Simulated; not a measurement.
**SnO: energy over volume and cell shape**

A grid of calculations on SnO (P4/nmm, No. 129; 4 atoms in the cell), to see where the energy is lowest and how it rises around there.

Method: DFT LDA, scalar-relativistic, plane waves, PAW.

1 further run of the same task is left out (set aside as unsound or not needed).

**1. The system as given**

Symmetry: P4/nmm, No. 129, tetragonal system. The conventional cell has a = 3.802 Å, b = 3.802 Å, c = 4.836 Å, α = 90.00°, β = 90.00°, γ = 90.00°. Sn (site symmetry 4mm) is surrounded by 4 O at 2.22 Å. O (site symmetry -4m2) has 4 Sn at 2.22 Å as nearest neighbours.

As a file:

```xyz
4
Lattice="3.8020 0.0000 0.0000 0.0000 3.8020 0.0000 0.0000 0.0000 4.8360" Properties=species:S:1:pos:R:3 pbc="T T T"
Sn    0.0000    1.9010    1.1534
Sn    1.9010    0.0000    3.6826
O     0.0000    0.0000    0.0000
O     1.9010    1.9010    0.0000
```

The structure comes from the Crystallography Open Database.

**2. Probe: one point at the start**

Input file input.yaml:

```yaml
crystal:
  lattice:
    - [3.802, 0.0, 0.0]
    - [0.0, 3.802, 0.0]
    - [0.0, 0.0, 4.836]
  atoms:
    - { symbol: Sn, position: [0.0, 0.5, 0.2385] }
    - { symbol: Sn, position: [0.5, 0.0, 0.7615] }
    - { symbol: O, position: [0.0, 0.0, 0.0] }
    - { symbol: O, position: [0.5, 0.5, 0.0] }
basis:
  ecutwfc: 520.0
kpoints:
  mp_grid: { grid: [6, 6, 4] }
hamiltonian:
  xc: lda
  pseudopotentials: { kind: paw, paw: { folder: soft_1 } }
scf:
  occupations: { method: gaussian, width: 0.1 }
output:
  forces: true
  stress: true
  eigenvalues: true
```

Command:

```
dft run input.yaml --threads 1 --pin off --max-ram 2048MiB --backend cpu --events-out ev --progress --plain --runs-dir out
```

Output (excerpt; [...] marks lines left out):

```text
Warning: <dir> the record states the generating functional pbe (its physics header spells it `PBE`), which answers neither for hamiltonian.xc's functional nor for the lda family's — results may be inconsistent (PPs are generated against a specific XC)
[...]
Warning: RAYON_NUM_THREADS=1 ignored (pool sized by the plan → 1); use --threads N
[...]
Pseudopotentials: kind: paw
Pseudopotential: Sn, paw, valence charge 14, recommended cutoff 420 eV (normal), <dir>
Pseudopotential: O, paw, valence charge 6, recommended cutoff 420 eV (normal), <dir>
Functional definition: SPW92
[...]
Crystal: 4 atoms, lattice volume = 69.905 Å³
Basis set: ecut = 520 eV, 1861 PW (Γ)
Bands: 24, of which v1, the nominal top of the filled ones, is band 20 counted from 1 (19 counted from 0)
Symmetry: 16 space group operations
[...]
SCF iter   9: F=-12869.949679 eV  HF=-12869.949679 eV  |F-HF|=1.35e-8  |Δ(HF+E_count)|=   8.30e-8  Δρ=8.06e-6  dr2=4.07e-8  ethr=2.50e-10  ⟨swp⟩=6.6  Hψ=3539  notcnv=0
[...]
SCF converged after 9 iterations
Free energy (F): -12869.949679 eV
[...]
E sigma→0 (E₀):  -12869.949033 eV
Entropy (-TS):   -0.001291 eV (-0.323 meV/atom)
Fermi energy:    9.661073 eV
[...]
--- Forces (eV/Å), atoms counted from 1 ---
  atom   1  Sn     0.00000000     0.00000000    -0.26854713
  atom   2  Sn     0.00000000     0.00000000     0.26854713
  atom   3  O      0.00000000     0.00000000     0.00000000
  atom   4  O      0.00000000     0.00000000    -0.00000000
[...]
--- Stress (GPa, compression-positive) ---
       -3.110561       0.000000       0.000000
        0.000000      -3.110561       0.000000
        0.000000       0.000000      -2.851747
  P = ⅓ Tr σ = -3.0243 GPa (-30.243 kbar)
--- Band table (eV; the first three rows and the last of 30) ---
[... band rows left out ...]
[...]
```

Run time: 3.4 s. Hardware: 1 thread of AMD EPYC 7R43 (Zen 3), shared host; peak memory 0.4 GiB.

Read-out: pressure -3.0 GPa, largest force 0.27 eV/Å, gap on this mesh 0.10 eV. By this gap the next run takes a mesh of 10×10×8 and a smearing of 0.01 eV.

(Continued in part 2 of 4.)
